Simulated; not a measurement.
**SiAs (sextet): correlated methods under varied settings**

What do other methods and options give for SiAs (sextet) at this geometry, and how long do they take?

Program: an electronic-structure code, Gaussian basis. Level of theory: the settings change from run to run. These are calculated values, not measurements.

20 further runs of the same task are left out: 10 that didn't finish, 10 set aside as unsound or not needed. Runs told in other sessions of the task aren't counted.

## 1. What is computed

The geometry is a PBE0/def2-TZVP stationary point (not a proven minimum) of the parent state, kept for this charge and spin. No spin-orbit coupling is included. The filled d shell of As may be among the frozen orbitals whatever the setting's name suggests.

2 atoms, charge 0, spin multiplicity 6.

Atoms are counted from 1 here; the program's logs count them from 0.

Bond lengths: Si1–As2 2.454 Å.

## 2. CCSDT on ROHF/STO-3G

File in.yaml:

```yaml
crystal:
  periodic: [false, false, false]
  atoms:
    - {symbol: Si, position_ang: [0.000000, 0.000000, 0.000000]}
    - {symbol: As, position_ang: [0.000000, 0.000000, 2.453600]}
basis:
  gaussian: {orbitals: STO-3G}
magnetization: {spin_polarized: false, initial_magnetization: 5}
correlation: {method: ccsdt, electrons: valence}
scf: {lower_state_search: off}
```

Started as:

```sh
> dft run in.yaml --threads 1 --pin off --events-out ev --progress --plain --max-ram 2393MiB
```

What it wrote (excerpt; [...] marks lines left out):

```text
Functional definition: HF
  name "HF"
  cite "Fock, Z. Phys. 61, 126 (1930) doi:10.1007/BF01340294"
  parent pbe
[...]
350 factors; integrals over basis functions are off by at most 4.4e-8 eV
[...]
mean field -67885.23204225 eV, -2494.7362632899 hartree, gradient 1.3e-6 eV, S^2 8.750000; 0 other end points of the search recorded, 0 dependent functions left out
14 core orbitals not correlated: weight in the atoms' cores, before any rotation towards them, 1.000 or more for the frozen orbitals, at most 0.000 for the correlated occupied ones
reference -67885.23204225 eV, -2494.7362632899 hartree; 12, 7 occupied and 1, 6 virtual orbitals, 350 factors
second order -0.32791983 eV of doubles, -0.04233514 eV of singles
cycle   1  -0.51546394 eV  change   -1.4e-1 eV  update   4.5e-2
[...]
cycle  15  -0.64752411 eV  change    5.8e-8 eV  update   1.6e-6
Total energy: -67885.87956636 eV, -2494.7600593620 hartree
Checks for a lower state left out: stability, starts, cluster_reference, orbital_swaps, neighbouring_geometries, increment
```

Wall time 0.54 s (1 thread of Intel Xeon at 2.80GHz, shared host).

From the report: correlation -0.6475 eV; T1 0.011; largest double amplitude 0.14.

## 3. BCCD(T) on ROHF/cc-pVDZ

File in.yaml:

```yaml
crystal:
  periodic: [false, false, false]
  atoms:
    - {symbol: Si, position_ang: [0.000000, 0.000000, 0.000000]}
    - {symbol: As, position_ang: [0.000000, 0.000000, 2.453600]}
basis:
  gaussian: {orbitals: cc-pVDZ}
magnetization: {spin_polarized: false, initial_magnetization: 5}
correlation: {method: bccd_t, electrons: outside_noble_gas}
```

The command is unchanged.

What it wrote (excerpt; [...] marks lines left out):

```text
Functional definition: HF
  name "HF"
  cite "Fock, Z. Phys. 61, 126 (1930) doi:10.1007/BF01340294"
  parent pbe
[...]
514 factors; integrals over basis functions are off by at most 1.2e-3 eV
[...]
mean field -68654.32033026 eV, -2522.9997365674 hartree, gradient 3.5e-6 eV, S^2 8.750000; 3 other end points of the search recorded, 0 dependent functions left out
determinant -68654.32033026 eV, -2522.9997365674 hartree, with singles and doubles -68658.25238175 eV, -2523.1442367943 hartree
determinant -68651.43395477 eV, -2522.8936642246 hartree, with singles and doubles -68655.46083005 eV, -2523.0416491615 hartree
19 core orbitals not correlated: weight in the atoms' cores, before any rotation towards them, 1.000 or more for the frozen orbitals, at most 0.000 for the correlated occupied ones
reference -68654.32033026 eV, -2522.9997365674 hartree; 7, 2 occupied and 19, 24 virtual orbitals, 514 factors
second order -3.09758350 eV of doubles, -0.07232664 eV of singles
cycle   1  -3.93710387 eV  change   -5.1e-3 eV  update   7.9e-3
[...]
cycle   9  -3.93453155 eV  change   -6.7e-7 eV  update   4.1e-6
perturbative correction -0.10669607 eV, -0.0039210082 hartree
Total energy: -68658.36155788 eV, -2523.1482489430 hartree
```

Wall time 2.4 s (1 thread of Intel Xeon at 2.80GHz, shared host).

From the report: correlation -4.0412 eV; largest double amplitude 0.09.

## 4. CCSDT on UHF/cc-pVDZ

File in.yaml:

```yaml
crystal:
  periodic: [false, false, false]
  atoms:
    - {symbol: Si, position_ang: [0.000000, 0.000000, 0.000000]}
    - {symbol: As, position_ang: [0.000000, 0.000000, 2.453600]}
basis:
  gaussian: {orbitals: cc-pVDZ, point_charges: [{charge: -0.50, position_ang: [3.637, 0.268, -0.893]}]}
magnetization: {spin_polarized: true, initial_magnetization: 5}
correlation: {method: ccsdt, electrons: outside_noble_gas, diis_vectors: 12}
```

Launched as before.

What it wrote (excerpt; [...] marks lines left out):

```text
Functional definition: HF
  name "HF"
  cite "Fock, Z. Phys. 61, 126 (1930) doi:10.1007/BF01340294"
  parent pbe
[...]
850 factors; integrals over basis functions are off by at most 1.5e-7 eV
[...]
mean field -68654.43243867 eV, -2523.0038564755 hartree, gradient 2.7e-6 eV, S^2 8.770520; 2 other end points of the search recorded, 0 dependent functions left out
determinant -68654.43243867 eV, -2523.0038564755 hartree, with singles and doubles -68658.20532153 eV, -2523.1425073633 hartree
determinant -68651.68478110 eV, -2522.9028819221 hartree, with singles and doubles -68655.60607505 eV, -2523.0469868168 hartree
determinant -68651.50835815 eV, -2522.8963984984 hartree, with singles and doubles -68655.44707012 eV, -2523.0411434936 hartree
19 core orbitals not correlated: weight in the atoms' cores, before any rotation towards them, 1.000 or more for the frozen orbitals, at most 0.000 for the correlated occupied ones
reference -68654.43243867 eV, -2523.0038564755 hartree; 7, 2 occupied and 19, 24 virtual orbitals, 850 factors
second order -2.96322933 eV of doubles, -0.00000000 eV of singles
cycle   1  -3.52133515 eV  change   -5.6e-1 eV  update   7.5e-2
[...]
cycle  16  -3.90627073 eV  change   -2.8e-7 eV  update   7.5e-7
Total energy: -68658.33870940 eV, -2523.1474092769 hartree
```

Wall time 5.5 s (1 thread of Intel Xeon at 2.80GHz, shared host).

From the report: ⟨S²⟩ of the determinant 8.771 (pure sextet: 8.75); correlation -3.9063 eV; T1 0.030; largest double amplitude 0.10.

## 5. BCCD on UHF/6-31G*

File in.yaml:

```yaml
crystal:
  periodic: [false, false, false]
  atoms:
    - {symbol: Si, position_ang: [0.000000, 0.000000, 0.000000]}
    - {symbol: As, position_ang: [0.000000, 0.000000, 2.453600]}
basis:
  gaussian: {orbitals: "6-31G*"}
magnetization: {spin_polarized: true, initial_magnetization: 5}
correlation: {method: bccd, electrons: outside_noble_gas}
```

The command is unchanged.

What it wrote (excerpt; [...] marks lines left out):

```text
Functional definition: HF
  name "HF"
  cite "Fock, Z. Phys. 61, 126 (1930) doi:10.1007/BF01340294"
  parent pbe
[...]
496 factors; integrals over basis functions are off by at most 1.1e-3 eV
[...]
mean field -68646.89490101 eV, -2522.7268570757 hartree, gradient 1.6e-6 eV, S^2 8.769658; 1 other end points of the search recorded, 0 dependent functions left out
determinant -68646.89490101 eV, -2522.7268570757 hartree, with singles and doubles -68650.49390012 eV, -2522.8591178532 hartree
determinant -68643.97603520 eV, -2522.6195907356 hartree, with singles and doubles -68647.77937212 eV, -2522.7593607895 hartree
19 core orbitals not correlated: weight in the atoms' cores, before any rotation towards them, 1.000 or more for the frozen orbitals, at most 0.000 for the correlated occupied ones
reference -68646.89490101 eV, -2522.7268570757 hartree; 7, 2 occupied and 28, 33 virtual orbitals, 496 factors
second order -2.84630703 eV of doubles, -0.00000000 eV of singles
cycle   1  -3.60148399 eV  change   -2.5e-3 eV  update   9.2e-3
[...]
cycle   8  -3.59986153 eV  change    6.5e-7 eV  update   1.1e-5
Total energy: -68650.49476255 eV, -2522.8591495470 hartree
```

It took 2.3 s on 1 thread of Intel Xeon at 2.80GHz, shared host.

From the report: ⟨S²⟩ of the determinant 8.770 (pure sextet: 8.75); correlation -3.5999 eV; largest double amplitude 0.09.

## 6. BCCD(T)/6-31G*

Edit in.yaml of step 5 so:

```diff
@@ -8,2 +8,4 @@
 magnetization: {spin_polarized: true, initial_magnetization: 5}
-correlation: {method: bccd, electrons: outside_noble_gas}
+hamiltonian: {xc: {name: B3LYP}, pseudopotentials: {relativity: scalar}}
+correlation: {method: bccd_t, electrons: valence, diis_vectors: 12}
+output: {forces: true}
```

Launched as before.

What it wrote (excerpt; [...] marks lines left out):

```text
Functional definition: B3LYP
  name "B3LYP"
  cite "Stephens, Devlin, Chabalowski & Frisch, J. Phys. Chem. 98, 11623 (1994) doi:10.1021/j100096a001"
  cite "Becke, Phys. Rev. A 38, 3098 (1988) doi:10.1103/PhysRevA.38.3098"
  cite "Lee, Yang & Parr, Phys. Rev. B 37, 785 (1988) doi:10.1103/PhysRevB.37.785"
  cite "Vosko, Wilk & Nusair, Can. J. Phys. 58, 1200 (1980) doi:10.1139/p80-159"
[...]
496 factors; integrals over basis functions are off by at most 1.1e-3 eV
[...]
mean field -69259.03986572 eV, -2545.2227696019 hartree, gradient 1.7e-6 eV, S^2 8.752564; 0 other end points of the search recorded, 0 dependent functions left out
14 core orbitals not correlated: weight in the atoms' cores, before any rotation towards them, 1.000 or more for the frozen orbitals, at most 0.000 for the correlated occupied ones
reference -69199.02407649 eV, -2543.0172300277 hartree; 12, 7 occupied and 28, 33 virtual orbitals, 496 factors
second order -7.57842677 eV of doubles, -0.25268074 eV of singles
cycle   1  -7.66722438 eV  change    1.6e-1 eV  update   6.6e-2
[...]
cycle  13  -7.94879243 eV  change    1.2e-6 eV  update   7.5e-7
perturbative correction -0.16680764 eV, -0.0061300678 hartree
[...]
Total energy: -69207.13967656 eV, -2543.3154728294 hartree
Relativity: scalar
Atom 0 at     0.000000     0.000000     0.000000 Å, force    -0.000000     0.000000    -1.353176 eV/Å
Atom 1 at     0.000000     0.000000     2.453600 Å, force    -0.000000    -0.000000     1.353176 eV/Å
Dipole moment:    -0.000000     0.000000     0.315868 e Å
```

It took 11 s on 1 thread of Intel Xeon at 2.80GHz, shared host.

From the report: ⟨S²⟩ of the determinant 8.753 (pure sextet: 8.75); correlation -8.1156 eV; largest double amplitude 0.09.

## 7. CCSDT on ROHF/def2-SVP

File in.yaml:

```yaml
crystal:
  periodic: [false, false, false]
  atoms:
    - {symbol: Si, position_ang: [0.000000, 0.000000, 0.000000]}
    - {symbol: As, position_ang: [0.000000, 0.000000, 2.453600]}
basis:
  gaussian: {orbitals: def2-SVP}
magnetization: {spin_polarized: false, initial_magnetization: 5}
correlation: {method: ccsdt, electrons: outside_noble_gas}
```

Launched as before.

What it wrote (excerpt; [...] marks lines left out):

```text
Functional definition: HF
  name "HF"
  cite "Fock, Z. Phys. 61, 126 (1930) doi:10.1007/BF01340294"
  parent pbe
[...]
731 factors; integrals over basis functions are off by at most 1.7e-7 eV
[...]
mean field -68644.93403310 eV, -2522.6547965090 hartree, gradient 5.3e-6 eV, S^2 8.750000; 1 other end points of the search recorded, 0 dependent functions left out
determinant -68644.93403310 eV, -2522.6547965090 hartree, with singles and doubles -68648.83625019 eV, -2522.7982003420 hartree
determinant -68641.95769076 eV, -2522.5454179455 hartree, with singles and doubles -68645.97631319 eV, -2522.6930995960 hartree
19 core orbitals not correlated: weight in the atoms' cores, before any rotation towards them, 1.000 or more for the frozen orbitals, at most 0.000 for the correlated occupied ones
reference -68644.93403310 eV, -2522.6547965090 hartree; 7, 2 occupied and 24, 29 virtual orbitals, 731 factors
second order -3.08207807 eV of doubles, -0.07209584 eV of singles
cycle   1  -3.69437052 eV  change   -5.4e-1 eV  update   7.0e-2
[...]
cycle  15  -4.04310207 eV  change    6.2e-7 eV  update   5.0e-7
Total energy: -68648.97713517 eV, -2522.8033777696 hartree
```

Run time: 4.5 s. Hardware: 1 thread of Intel Xeon at 2.80GHz, shared host.

From the report: correlation -4.0431 eV; T1 0.026; largest double amplitude 0.11.

## 8. HF (UHF)/cc-pVDZ

File in.yaml:

```yaml
crystal:
  periodic: [false, false, false]
  atoms:
    - {symbol: Si, position_ang: [0.000000, 0.000000, 0.000000]}
    - {symbol: As, position_ang: [0.000000, 0.000000, 2.453600]}
basis:
  gaussian: {orbitals: cc-pVDZ}
magnetization: {spin_polarized: true, initial_magnetization: 5}
hamiltonian: {xc: hf}
output: {forces: true, orbitals: {seedname: orbitals}}
```

The command is unchanged.

What it wrote:

```text
Functional definition: HF
  name "HF"
  cite "Fock, Z. Phys. 61, 126 (1930) doi:10.1007/BF01340294"
  parent pbe
  exchange = exact_x
  correlation = 0
514 factors; integrals over basis functions are off by at most 1.2e-3 eV
mean field evaluation 1: about -68653.8904 eV, gradient 5.8e0 eV
mean field evaluation 2: about -68653.8947 eV, gradient 5.8e0 eV
mean field evaluation 4: about -68654.3877 eV, gradient 1.1e0 eV
mean field evaluation 8: about -68654.4658 eV, gradient 9.5e-2 eV
mean field -68654.46657890 eV, -2523.0051111056 hartree, gradient 1.9e-5 eV, S^2 8.769458; 0 other end points of the search recorded, 0 dependent functions left out
the calculation of the forces begins
reference -68654.46657890 eV, -2523.0051111056 hartree; 26, 21 occupied and 19, 24 virtual orbitals, 514 factors
Total energy: -68654.46657890 eV, -2523.0051111056 hartree
Atom 0 at     0.000000     0.000000     0.000000 Å, force     0.000000    -0.000000    -1.397132 eV/Å
Atom 1 at     0.000000     0.000000     2.453600 Å, force    -0.000000     0.000000     1.397132 eV/Å
Dipole moment:    -0.000000     0.000000     0.192858 e Å
```

Run time: 0.9 s. Hardware: 1 thread of Intel Xeon at 2.80GHz, shared host.

From the report: ⟨S²⟩ of the determinant 8.769 (pure sextet: 8.75).

## 9. MP2 on UHF/STO-3G

File in.yaml:

```yaml
crystal:
  periodic: [false, false, false]
  atoms:
    - {symbol: Si, position_ang: [0.000000, 0.000000, 0.000000]}
    - {symbol: As, position_ang: [0.000000, 0.000000, 2.453600]}
basis:
  gaussian: {orbitals: STO-3G}
magnetization: {spin_polarized: true, initial_magnetization: 5}
correlation: {method: mp2, electrons: outside_noble_gas}
accuracy: high
output: {forces: true}
```

The command is unchanged.

What it wrote (excerpt; [...] marks lines left out):

```text
Functional definition: HF
  name "HF"
  cite "Fock, Z. Phys. 61, 126 (1930) doi:10.1007/BF01340294"
  parent pbe
[...]
365 factors; integrals over basis functions are off by at most 4.7e-9 eV
[...]
mean field -67885.31929239 eV, -2494.7394696733 hartree, gradient 5.1e-8 eV, S^2 8.764890; 0 other end points of the search recorded, 0 dependent functions left out
19 core orbitals not correlated: weight in the atoms' cores, before any rotation towards them, 0.999 or more for the frozen orbitals, at most 0.001 for the correlated occupied ones
reference -67885.31929239 eV, -2494.7394696733 hartree; 7, 2 occupied and 1, 6 virtual orbitals, 365 factors
second order -0.28525628 eV of doubles, -0.00000000 eV of singles
[...]
Total energy: -67885.60454868 eV, -2494.7499526484 hartree
Atom 0 at     0.000000     0.000000     0.000000 Å, force    -0.000000     0.000000    -0.455210 eV/Å
Atom 1 at     0.000000     0.000000     2.453600 Å, force     0.000000    -0.000000     0.455210 eV/Å
Dipole moment:    -0.000000    -0.000000    -0.018509 e Å
```

Wall time 0.63 s (1 thread of Intel Xeon at 2.80GHz, shared host).

From the report: ⟨S²⟩ of the determinant 8.765 (pure sextet: 8.75).

## 10. CASSCF(7,7)/STO-3G

File in.yaml:

```yaml
crystal:
  periodic: [false, false, false]
  atoms:
    - {symbol: Si, position_ang: [0.000000, 0.000000, 0.000000]}
    - {symbol: As, position_ang: [0.000000, 0.000000, 2.453600]}
basis:
  gaussian: {orbitals: STO-3G}
magnetization: {spin_polarized: false, initial_magnetization: 5}
correlation: {active_space: {window: {electrons: 7, orbitals: 7}}}
scf: {lower_state_search: off}
output: {forces: true}
```

Same command.

What it wrote (excerpt; [...] marks lines left out):

```text
Functional definition: HF
  name "HF"
  cite "Fock, Z. Phys. 61, 126 (1930) doi:10.1007/BF01340294"
  parent pbe
[...]
264 factors; integrals over basis functions are off by at most 9.4e-6 eV
[...]
mean field -67885.23198560 eV, -2494.7362612078 hartree, gradient 9.9e-7 eV, S^2 8.750000; 0 other end points of the search recorded, 0 dependent functions left out
reference -67885.23198560 eV, -2494.7362612078 hartree; 26, 21 occupied and 1, 6 virtual orbitals, 264 factors
state -67885.77349339 eV, -2494.7561612522 hartree
[...]
Total energy: -67885.77349339 eV, -2494.7561612522 hartree
Atom 0 at     0.000000     0.000000     0.000000 Å, force    -0.000000    -0.000000    -0.665882 eV/Å
Atom 1 at     0.000000     0.000000     2.453600 Å, force     0.000000     0.000000     0.665882 eV/Å
Dipole moment:    -0.000000    -0.000000    -0.034377 e Å
Checks for a lower state left out: stability, starts, cluster_reference, orbital_swaps, neighbouring_geometries, increment
```

It took 0.33 s on 1 thread of Intel Xeon at 2.80GHz, shared host.

From the report: 49 determinants; active occupations 1.96, 1.00, 1.00, 1.00, 1.00, 1.00, 0.04.

## 11. All runs side by side

| level | correlated | functions | energy (eV) | time |
| --- | --- | --- | --- | --- |
| CCSDT on ROHF/STO-3G | valence | 27 | -67885.8796 | 0.54 s |
| BCCD(T) on ROHF/cc-pVDZ | outside noble gas | 45 | -68658.3616 | 2.4 s |
| CCSDT on UHF/cc-pVDZ (beside a point charge) | outside noble gas | 45 | -68658.3387 | 5.5 s |
| BCCD on UHF/6-31G* | outside noble gas | 54 | -68650.4948 | 2.3 s |
| BCCD(T)/6-31G* (on B3LYP orbitals, relativity set) | valence | 54 | -69207.1397 | 11 s |
| CCSDT on ROHF/def2-SVP | outside noble gas | 50 | -68648.9771 | 4.5 s |
| HF (UHF)/cc-pVDZ |  | 45 | -68654.4666 | 0.9 s |
| MP2 on UHF/STO-3G | outside noble gas | 27 | -67885.6045 | 0.63 s |
| CASSCF(7,7)/STO-3G |  | 27 | -67885.7735 | 0.33 s |

## 12. Results

```
quantity                                                     value
    runs                                                         9
quickest                                CASSCF(7,7)/STO-3G, 0.33 s
 slowest  BCCD(T)/6-31G* (on B3LYP orbitals, relativity set), 11 s
```

In words: Total energies in different bases, with other cores or another treatment of relativity can't be set against each other. «valence» and «outside noble gas» are the program's key words; the logs give how many orbitals each freezes, and for Ga to Kr the 3d shell needn't follow the word's plain sense. BCCD(T)/6-31G* (on B3LYP orbitals, relativity set) took 32 times as long as CASSCF(7,7)/STO-3G; the jobs differ in more than the method.
